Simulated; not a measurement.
**AlGaNH (triplet): one geometry, many settings at distance Al1–Ga2 = 4.725 Å**

What do other methods and options give for AlGaNH (triplet) at this geometry, and how long do they take?

The runs use an electronic-structure code, Gaussian basis; the settings change from run to run.

29 further runs of the same task are left out: 3 for a mislabelled method, 4 for a known fault of the program, 13 that didn't finish, 9 set aside as unsound or not needed.

## (1) The geometry

The geometry derives from a PBE0/def2-TZVP stationary point (not a proven minimum). One bond is set to the value named and the two fragments are kept rigid. No spin-orbit coupling is included. The filled d shell of Ga may be among the frozen orbitals whatever the setting's name suggests; the logs give the count.

4 atoms, charge 0, spin multiplicity 3.

Atoms are counted from 1 here; the program's logs count them from 0.

Bond lengths: Ga2–N3 1.751 Å, N3–H4 1.022 Å. Angles: Ga2–N3–H4 114.7°.

Coordinates:

```xyz
4
AlGaHN
Al    0.0000   -0.2136    4.5484
Ga    0.0001    0.0043   -0.1716
N     0.0000   -0.3130   -1.8941
H    -0.0001    0.5223   -2.4827
```

## (2) HF/STO-3G

Contents of in.yaml:

```yaml
crystal:
  periodic: [false, false, false]
  atoms:
    - {symbol: Al, position_ang: [0.000000, -0.213603, 4.548352]}
    - {symbol: Ga, position_ang: [0.000059, 0.004329, -0.171620]}
    - {symbol: N, position_ang: [0.000025, -0.313009, -1.894073]}
    - {symbol: H, position_ang: [-0.000083, 0.522282, -2.482659]}
basis:
  gaussian: {orbitals: STO-3G}
magnetization: {spin_polarized: true, initial_magnetization: 2}
hamiltonian: {xc: hf}
output: {forces: true, orbitals: {seedname: orbitals}}
```

The run is started by

```sh
$ dft run in.yaml --threads 1 --pin off --events-out ev --progress --plain --max-ram 2393MiB
```

The log of the run (excerpt; [...] marks lines left out):

```text
Functional definition: HF
  name "HF"
  cite "Fock, Z. Phys. 61, 126 (1930) doi:10.1007/BF01340294"
  parent pbe
[...]
344 factors; integrals over basis functions are off by at most 6.3e-5 eV
[...]
mean field -59706.45008046 eV, -2194.1715699716 hartree, gradient 1.3e-9 eV, S^2 2.697171; 9 other end points of the search recorded, 0 dependent functions left out
[...]
reference -59706.45008046 eV, -2194.1715699716 hartree; 27, 25 occupied and 6, 8 virtual orbitals, 344 factors
Total energy: -59706.45008046 eV, -2194.1715699716 hartree
Atom 0 at     0.000000    -0.213603     4.548352 Å, force     0.000012     0.028776    -0.800086 eV/Å
Atom 1 at     0.000059     0.004329    -0.171620 Å, force     0.000014     0.386007     2.646648 eV/Å
Atom 2 at     0.000025    -0.313009    -1.894073 Å, force     0.000122    -1.623645    -1.102403 eV/Å
Atom 3 at    -0.000083     0.522282    -2.482659 Å, force    -0.000148     1.208862    -0.744159 eV/Å
Dipole moment:    -0.000076     0.042338     4.604883 e Å
```

Run time: 5.5 s. Hardware: 1 thread of Arm Neoverse V2, shared host.

From the report: ⟨S²⟩ of the determinant 2.697 (pure triplet: 2.00). The determinant is far from a pure spin state, so its energy mixes those of several spin states (harmless only where they are near-degenerate, as at dissociation).

## (3) MP2 on ROHF/cc-pVDZ

in.yaml: that of step 2 with these lines changed.

```diff
@@ -8,5 +8,6 @@
 basis:
-  gaussian: {orbitals: STO-3G}
-magnetization: {spin_polarized: true, initial_magnetization: 2}
-hamiltonian: {xc: hf}
-output: {forces: true, orbitals: {seedname: orbitals}}
+  gaussian: {orbitals: cc-pVDZ}
+magnetization: {spin_polarized: false, initial_magnetization: 2}
+correlation: {method: mp2, electrons: outside_noble_gas}
+accuracy: high
+output: {forces: true}
```

Launched as before.

The log of the run (excerpt; [...] marks lines left out):

```text
Functional definition: HF
  name "HF"
  cite "Fock, Z. Phys. 61, 126 (1930) doi:10.1007/BF01340294"
  parent pbe
[...]
1299 factors; integrals over basis functions are off by at most 2.7e-8 eV
[...]
mean field -60410.94425432 eV, -2220.0612533375 hartree, gradient 2.7e-8 eV, S^2 2.000000; 16 other end points of the search recorded, 0 dependent functions left out
[...]
20 core orbitals not correlated: weight in the atoms' cores, before any rotation towards them, 0.836 or more for the frozen orbitals, at most 0.159 for the correlated occupied ones
reference -60410.94425432 eV, -2220.0612533375 hartree; 7, 5 occupied and 37, 39 virtual orbitals, 1299 factors
second order -5.75261346 eV of doubles, -0.11644426 eV of singles
[...]
Total energy: -60416.81331204 eV, -2220.2769372305 hartree
Atom 0 at     0.000000    -0.213603     4.548352 Å, force     0.000001     0.005606    -0.064034 eV/Å
Atom 1 at     0.000059     0.004329    -0.171620 Å, force     0.000118     0.570091     4.682588 eV/Å
Atom 2 at     0.000025    -0.313009    -1.894073 Å, force    -0.000070    -0.781881    -3.920731 eV/Å
Atom 3 at    -0.000083     0.522282    -2.482659 Å, force    -0.000048     0.206184    -0.697823 eV/Å
Dipole moment:    -0.000034     0.288921    -0.264277 e Å
```

Wall time 43 s (1 thread of Arm Neoverse V2, shared host).

## (4) HF/cc-pVDZ

in.yaml: that of step 3 with these lines changed.

```diff
@@ -10,4 +10,3 @@
 magnetization: {spin_polarized: false, initial_magnetization: 2}
-correlation: {method: mp2, electrons: outside_noble_gas}
-accuracy: high
-output: {forces: true}
+hamiltonian: {xc: hf}
+output: {orbitals: {seedname: orbitals}}
```

Same command.

The log of the run (excerpt; [...] marks lines left out):

```text
Functional definition: HF
  name "HF"
  cite "Fock, Z. Phys. 61, 126 (1930) doi:10.1007/BF01340294"
  parent pbe
[...]
687 factors; integrals over basis functions are off by at most 9.2e-4 eV
[...]
mean field -60410.94403373 eV, -2220.0612452311 hartree, gradient 2.4e-6 eV, S^2 2.000000; 6 other end points of the search recorded, 0 dependent functions left out
reference -60410.94403373 eV, -2220.0612452311 hartree; 27, 25 occupied and 37, 39 virtual orbitals, 687 factors
Total energy: -60410.94403373 eV, -2220.0612452311 hartree
```

It took 7.5 s on 1 thread of Arm Neoverse V2, shared host.

## (5) CCSD(T) on UHF/STO-3G

in.yaml: that of step 4 with these lines changed.

```diff
@@ -8,5 +8,4 @@
 basis:
-  gaussian: {orbitals: cc-pVDZ}
-magnetization: {spin_polarized: false, initial_magnetization: 2}
-hamiltonian: {xc: hf}
-output: {orbitals: {seedname: orbitals}}
+  gaussian: {orbitals: STO-3G}
+magnetization: {spin_polarized: true, initial_magnetization: 2}
+correlation: {method: ccsd_t, electrons: valence}
```

Same command.

The log of the run (excerpt; [...] marks lines left out):

```text
Functional definition: HF
  name "HF"
  cite "Fock, Z. Phys. 61, 126 (1930) doi:10.1007/BF01340294"
  parent pbe
[...]
344 factors; integrals over basis functions are off by at most 6.3e-5 eV
[...]
mean field -59706.45008046 eV, -2194.1715699716 hartree, gradient 5.3e-9 eV, S^2 2.697171; 28 other end points of the search recorded, 0 dependent functions left out
determinant -59706.45008046 eV, -2194.1715699716 hartree, with singles and doubles -59709.94554652 eV, -2194.3000259797 hartree
determinant -59705.88799442 eV, -2194.1509136905 hartree, with singles and doubles -59709.88383791 eV, -2194.2977582304 hartree
determinant -59705.88282674 eV, -2194.1507237816 hartree, with singles and doubles -59709.87737861 eV, -2194.2975208553 hartree
determinant -59705.85328082 eV, -2194.1496379893 hartree, with singles and doubles -59709.85574327 eV, -2194.2967257711 hartree
[...]
determinant -59705.40640505 eV, -2194.1332156077 hartree, with no singles and doubles
determinant -59705.27501046 eV, -2194.1283869455 hartree, with singles and doubles -59709.82028382 eV, -2194.2954226604 hartree
determinant -59705.43051152 eV, -2194.1341015039 hartree, with singles and doubles -59709.96079835 eV, -2194.3005864743 hartree
determinant -59705.43051152 eV, -2194.1341015039 hartree, with singles and doubles -59709.96663087 eV, -2194.3008008156 hartree
15 core orbitals not correlated: weight in the atoms' cores, before any rotation towards them, 0.999 or more for the frozen orbitals, at most 0.001 for the correlated occupied ones
reference -59706.45008046 eV, -2194.1715699716 hartree; 12, 10 occupied and 6, 8 virtual orbitals, 344 factors
second order -1.92515715 eV of doubles, -0.00000000 eV of singles
cycle   1  -3.57491423 eV  change   -9.4e-7 eV  update   9.7e-6
[...]
cycle   7  -3.57497525 eV  change   -1.8e-5 eV  update   7.4e-6
perturbative correction -0.03825586 eV, -0.0014058771 hartree
Total energy: -59710.06331158 eV, -2194.3043537660 hartree
```

It took 31 s on 1 thread of Arm Neoverse V2, shared host.

From the report: ⟨S²⟩ of the determinant 2.697 (pure triplet: 2.00); correlation -3.6132 eV; T1 0.075; largest double amplitude 0.33. The determinant is far from a pure spin state, so its energy mixes those of several spin states (harmless only where they are near-degenerate, as at dissociation).

## (6) BCCD(T)/cc-pVDZ

in.yaml: that of step 5 with these lines changed.

```diff
@@ -8,4 +8,7 @@
 basis:
-  gaussian: {orbitals: STO-3G}
+  gaussian: {orbitals: cc-pVDZ}
 magnetization: {spin_polarized: true, initial_magnetization: 2}
-correlation: {method: ccsd_t, electrons: valence}
+hamiltonian: {xc: {name: B3LYP}}
+correlation: {method: bccd_t, electrons: outside_noble_gas}
+scf: {lower_state_search: off}
+output: {forces: true}
```

Launched as before.

The log of the run (excerpt; [...] marks lines left out):

```text
Functional definition: B3LYP
  name "B3LYP"
  cite "Stephens, Devlin, Chabalowski & Frisch, J. Phys. Chem. 98, 11623 (1994) doi:10.1021/j100096a001"
  cite "Becke, Phys. Rev. A 38, 3098 (1988) doi:10.1103/PhysRevA.38.3098"
  cite "Lee, Yang & Parr, Phys. Rev. B 37, 785 (1988) doi:10.1103/PhysRevB.37.785"
  cite "Vosko, Wilk & Nusair, Can. J. Phys. 58, 1200 (1980) doi:10.1139/p80-159"
[...]
687 factors; integrals over basis functions are off by at most 9.2e-4 eV
[...]
mean field -60478.43527964 eV, -2222.5415027710 hartree, gradient 3.0e-9 eV, S^2 2.019623; 0 other end points of the search recorded, 0 dependent functions left out
20 core orbitals not correlated: weight in the atoms' cores, before any rotation towards them, 0.931 or more for the frozen orbitals, at most 0.065 for the correlated occupied ones
reference -60410.13392352 eV, -2220.0314742298 hartree; 7, 5 occupied and 37, 39 virtual orbitals, 687 factors
second order -6.93764082 eV of doubles, -0.32893180 eV of singles
cycle   1  -7.25481089 eV  change    1.0e-2 eV  update   1.3e-1
[...]
cycle  36  -7.75770220 eV  change  -2.1e-10 eV  update   2.7e-9
perturbative correction -0.32526555 eV, -0.0119532885 hartree
[...]
Total energy: -60418.21689126 eV, -2220.3285178157 hartree
Atom 0 at     0.000000    -0.213603     4.548352 Å, force     0.000000     0.004210    -0.039483 eV/Å
Atom 1 at     0.000059     0.004329    -0.171620 Å, force     0.000047     0.257129     1.969182 eV/Å
Atom 2 at     0.000025    -0.313009    -1.894073 Å, force     0.000023    -0.746780    -1.406908 eV/Å
Atom 3 at    -0.000083     0.522282    -2.482659 Å, force    -0.000070     0.485441    -0.522790 eV/Å
Dipole moment:    -0.000011     0.192368     0.191499 e Å
Checks for a lower state left out: starts, cluster_reference, orbital_swaps, neighbouring_geometries, increment
```

Wall time 37 s (1 thread of Arm Neoverse V2, shared host); peak memory 0.33 GiB.

From the report: ⟨S²⟩ of the determinant 2.020 (pure triplet: 2.00); correlation -8.0830 eV; largest double amplitude 0.09.

## (7) CCSD on UHF/def2-SVP

in.yaml: that of step 6 with these lines changed.

```diff
@@ -8,7 +8,5 @@
 basis:
-  gaussian: {orbitals: cc-pVDZ}
+  gaussian: {orbitals: def2-SVP}
 magnetization: {spin_polarized: true, initial_magnetization: 2}
-hamiltonian: {xc: {name: B3LYP}}
-correlation: {method: bccd_t, electrons: outside_noble_gas}
-scf: {lower_state_search: off}
+correlation: {method: ccsd, electrons: outside_noble_gas}
 output: {forces: true}
```

Launched as before.

The log of the run (excerpt; [...] marks lines left out):

```text
Functional definition: HF
  name "HF"
  cite "Fock, Z. Phys. 61, 126 (1930) doi:10.1007/BF01340294"
  parent pbe
[...]
672 factors; integrals over basis functions are off by at most 1.0e-3 eV
[...]
mean field -60401.65094050 eV, -2219.7197303540 hartree, gradient 2.1e-10 eV, S^2 2.108026; 30 other end points of the search recorded, 0 dependent functions left out
determinant -60401.65094050 eV, -2219.7197303540 hartree, with singles and doubles -60408.41738246 eV, -2219.9683925096 hartree
determinant -60401.64986852 eV, -2219.7196909594 hartree, with singles and doubles -60408.41515342 eV, -2219.9683105938 hartree
determinant -60401.64037774 eV, -2219.7193421796 hartree, with singles and doubles -60408.38092183 eV, -2219.9670526062 hartree
determinant -60401.63954999 eV, -2219.7193117604 hartree, with singles and doubles -60408.38013421 eV, -2219.9670236617 hartree
[...]
20 core orbitals not correlated: weight in the atoms' cores, before any rotation towards them, 0.861 or more for the frozen orbitals, at most 0.133 for the correlated occupied ones
reference -60401.52891428 eV, -2219.7152459730 hartree; 7, 5 occupied and 42, 44 virtual orbitals, 672 factors
second order -5.84368937 eV of doubles, -0.00000000 eV of singles
cycle   1  -7.08539032 eV  change    2.8e-6 eV  update   1.1e-5
[...]
cycle   4  -7.08538979 eV  change   -4.5e-7 eV  update   1.0e-6
[...]
Total energy: -60408.61430407 eV, -2219.9756292452 hartree
Atom 0 at     0.000000    -0.213603     4.548352 Å, force     0.000000     0.003197    -0.034004 eV/Å
Atom 1 at     0.000059     0.004329    -0.171620 Å, force     0.000049     0.173073     1.777246 eV/Å
Atom 2 at     0.000025    -0.313009    -1.894073 Å, force    -0.000013    -0.374196    -1.314174 eV/Å
Atom 3 at    -0.000083     0.522282    -2.482659 Å, force    -0.000037     0.197925    -0.429067 eV/Å
Dipole moment:    -0.000011     0.182613     0.161747 e Å
```

Run time: 1.9 min. Hardware: 1 thread of Arm Neoverse V2, shared host.

From the report: ⟨S²⟩ of the determinant 2.141 (pure triplet: 2.00); correlation -7.0854 eV; T1 0.060; largest double amplitude 0.09.

## (8) CASSCF(6,5)/STO-3G

in.yaml: that of step 7 with these lines changed.

```diff
@@ -8,5 +8,6 @@
 basis:
-  gaussian: {orbitals: def2-SVP}
-magnetization: {spin_polarized: true, initial_magnetization: 2}
-correlation: {method: ccsd, electrons: outside_noble_gas}
+  gaussian: {orbitals: STO-3G}
+magnetization: {spin_polarized: false, initial_magnetization: 2}
+correlation: {active_space: {window: {electrons: 6, orbitals: 5}}}
+scf: {lower_state_search: off}
 output: {forces: true}
```

The command is unchanged.

The log of the run (excerpt; [...] marks lines left out):

```text
Functional definition: HF
  name "HF"
  cite "Fock, Z. Phys. 61, 126 (1930) doi:10.1007/BF01340294"
  parent pbe
[...]
344 factors; integrals over basis functions are off by at most 6.3e-5 eV
[...]
mean field -59705.44165683 eV, -2194.1345110867 hartree, gradient 2.2e-6 eV, S^2 2.000000; 0 other end points of the search recorded, 0 dependent functions left out
reference -59705.44165683 eV, -2194.1345110867 hartree; 27, 25 occupied and 6, 8 virtual orbitals, 344 factors
state -59707.21644775 eV, -2194.1997334501 hartree
[...]
Total energy: -59707.21644775 eV, -2194.1997334501 hartree
Atom 0 at     0.000000    -0.213603     4.548352 Å, force     0.000013     0.019431    -0.794045 eV/Å
Atom 1 at     0.000059     0.004329    -0.171620 Å, force    -0.000010    -0.157154     0.559337 eV/Å
Atom 2 at     0.000025    -0.313009    -1.894073 Å, force     0.000113    -0.721086     1.132049 eV/Å
Atom 3 at    -0.000083     0.522282    -2.482659 Å, force    -0.000116     0.858809    -0.897341 eV/Å
Dipole moment:    -0.000077     0.036271     4.592447 e Å
Checks for a lower state left out: stability, starts, cluster_reference, orbital_swaps, neighbouring_geometries, increment
```

Wall time 0.78 s (1 thread of Arm Neoverse V2, shared host).

From the report: 100 determinants; active occupations 1.97, 1.79, 1.02, 1.00, 0.21.

## (9) MRCISD+Q(6,5)/STO-3G

in.yaml: that of step 8 with these lines changed.

```diff
@@ -10,4 +10,3 @@
 magnetization: {spin_polarized: false, initial_magnetization: 2}
-correlation: {active_space: {window: {electrons: 6, orbitals: 5}}}
-scf: {lower_state_search: off}
-output: {forces: true}
+hamiltonian: {pseudopotentials: {relativity: none}}
+correlation: {method: fic_mrcisd_q, electrons: outside_noble_gas, active_space: {window: {electrons: 6, orbitals: 5}, states: [{multiplicity: 3, weights: [1, 1, 1, 1]}, {multiplicity: 5, weights: [1]}], root: 3}}
```

Launched as before.

The log of the run (excerpt; [...] marks lines left out):

```text
Functional definition: HF
  name "HF"
  cite "Fock, Z. Phys. 61, 126 (1930) doi:10.1007/BF01340294"
  parent pbe
[...]
451 factors; integrals over basis functions are off by at most 3.5e-8 eV
[...]
mean field -59705.44182581 eV, -2194.1345172965 hartree, gradient 2.2e-6 eV, S^2 2.000000; 14 other end points of the search recorded, 0 dependent functions left out
reference -59705.44182581 eV, -2194.1345172965 hartree; 27, 25 occupied and 6, 8 virtual orbitals, 451 factors
state -59706.93040778 eV, -2194.1892216749 hartree
state -59706.90298484 eV, -2194.1882139004 hartree
state -59704.84279754 eV, -2194.1125034135 hartree
state -59704.83966288 eV, -2194.1123882169 hartree
contracted CI cycle   1: correlation 0.00000000 eV, 0.0000000000 hartree, residual 9.93e0 eV
contracted CI cycle   2: correlation -2.52855659 eV, -0.0929227408 hartree, residual 2.48e0 eV
[...]
contracted CI cycle   6: correlation -2.33402402 eV, -0.0857738008 hartree, residual 2.22e-2 eV
contracted CI cycle   7: correlation -2.33403801 eV, -0.0857743148 hartree, residual 8.85e-3 eV
contracted CI cycle   8: correlation -2.33404034 eV, -0.0857744004 hartree, residual 3.75e-3 eV
contracted CI cycle   9: correlation -2.33404085 eV, -0.0857744191 hartree, residual 1.85e-3 eV
state -59704.86492590 eV, -2194.1133166159 hartree; corrected -59707.40041441 eV, -2194.2064940998 hartree
state -59706.93040778 eV, -2194.1892216749 hartree; corrected -59709.92099698 eV, -2194.2991238008 hartree
state -59706.90298484 eV, -2194.1882139004 hartree; corrected -59709.89354451 eV, -2194.2981149413 hartree
state -59704.84279754 eV, -2194.1125034135 hartree; corrected -59708.28104776 eV, -2194.2388567787 hartree
state -59704.83966288 eV, -2194.1123882169 hartree; corrected -59708.29662357 eV, -2194.2394291790 hartree
state -59704.84182216 eV, -2194.1124675691 hartree; corrected -59707.39386029 eV, -2194.2062532405 hartree
[...]
Total energy: -59708.29662357 eV, -2194.2394291790 hartree
```

It took 8.5 s on 1 thread of Arm Neoverse V2, shared host.

From the report: 100 determinants; active occupations (of the averaged states) 1.64, 1.59, 1.40, 0.72, 0.65.

## (10) CCSD on UHF/6-31G*

Contents of in.yaml:

```yaml
crystal:
  periodic: [false, false, false]
  atoms:
    - {symbol: Al, position_ang: [0.000000, -0.213603, 4.548352]}
    - {symbol: Ga, position_ang: [0.000059, 0.004329, -0.171620]}
    - {symbol: N, position_ang: [0.000025, -0.313009, -1.894073]}
    - {symbol: H, position_ang: [-0.000083, 0.522282, -2.482659]}
basis:
  gaussian: {orbitals: "6-31G*"}
magnetization: {spin_polarized: true, initial_magnetization: 2}
correlation: {method: ccsd, electrons: outside_noble_gas}
output: {forces: true}
```

Same command.

The log of the run (excerpt; [...] marks lines left out):

```text
Functional definition: HF
  name "HF"
  cite "Fock, Z. Phys. 61, 126 (1930) doi:10.1007/BF01340294"
  parent pbe
[...]
646 factors; integrals over basis functions are off by at most 9.7e-4 eV
[...]
mean field -60403.76816533 eV, -2219.7975369313 hartree, gradient 2.2e-10 eV, S^2 2.100689; 29 other end points of the search recorded, 0 dependent functions left out
determinant -60403.76816533 eV, -2219.7975369313 hartree, with singles and doubles -60410.42274352 eV, -2220.0420881692 hartree
determinant -60403.76720474 eV, -2219.7975016301 hartree, with singles and doubles -60410.42066365 eV, -2220.0420117353 hartree
determinant -60403.75949129 eV, -2219.7972181661 hartree, with singles and doubles -60410.39619234 eV, -2220.0411124311 hartree
determinant -60403.75862408 eV, -2219.7971862968 hartree, with singles and doubles -60410.39538135 eV, -2220.0410826279 hartree
[...]
20 core orbitals not correlated: weight in the atoms' cores, before any rotation towards them, 0.839 or more for the frozen orbitals, at most 0.155 for the correlated occupied ones
reference -60403.62325513 eV, -2219.7922115797 hartree; 7, 5 occupied and 44, 46 virtual orbitals, 646 factors
second order -5.74823362 eV of doubles, -0.00000000 eV of singles
cycle   1  -6.98302804 eV  change    3.8e-6 eV  update   1.8e-5
[...]
cycle   4  -6.98302671 eV  change   -2.6e-7 eV  update   1.2e-6
[...]
Total energy: -60410.60628184 eV, -2220.0488330779 hartree
Atom 0 at     0.000000    -0.213603     4.548352 Å, force     0.000000     0.004423    -0.032446 eV/Å
Atom 1 at     0.000059     0.004329    -0.171620 Å, force     0.000055     0.208734     2.006017 eV/Å
Atom 2 at     0.000025    -0.313009    -1.894073 Å, force    -0.000016    -0.426246    -1.529709 eV/Å
Atom 3 at    -0.000083     0.522282    -2.482659 Å, force    -0.000039     0.213089    -0.443862 eV/Å
Dipole moment:    -0.000014     0.209379     0.172389 e Å
```

Run time: 1.9 min. Hardware: 1 thread of Arm Neoverse V2, shared host.

From the report: ⟨S²⟩ of the determinant 2.136 (pure triplet: 2.00); correlation -6.9830 eV; T1 0.059; largest double amplitude 0.08.

## (11) All runs side by side

```
                                              level         correlated  functions  energy (eV)     time
                                          HF/STO-3G                            33  -59706.4501    5.5 s
                                MP2 on ROHF/cc-pVDZ  outside noble gas         64  -60416.8133     43 s
                                         HF/cc-pVDZ                            64  -60410.9440    7.5 s
                              CCSD(T) on UHF/STO-3G            valence         33  -59710.0633     31 s
                BCCD(T)/cc-pVDZ (on B3LYP orbitals)  outside noble gas         64  -60418.2169     37 s
                               CCSD on UHF/def2-SVP  outside noble gas         69  -60408.6143  1.9 min
                                 CASSCF(6,5)/STO-3G                            33  -59707.2164   0.78 s
MRCISD+Q(6,5)/STO-3G (excited root 3 of an average)  outside noble gas         33  -59708.2966    8.5 s
                                 CCSD on UHF/6-31G*  outside noble gas         71  -60410.6063  1.9 min
```

## (12) What came out

```
quantity                        value
    runs                            9
quickest   CASSCF(6,5)/STO-3G, 0.78 s
 slowest  CCSD on UHF/6-31G*, 1.9 min
```

In words: Total energies in different bases, with other cores or another treatment of relativity can't be set against each other. CCSD on UHF/6-31G* took 146 times as long as CASSCF(6,5)/STO-3G; the jobs differ in more than the method.
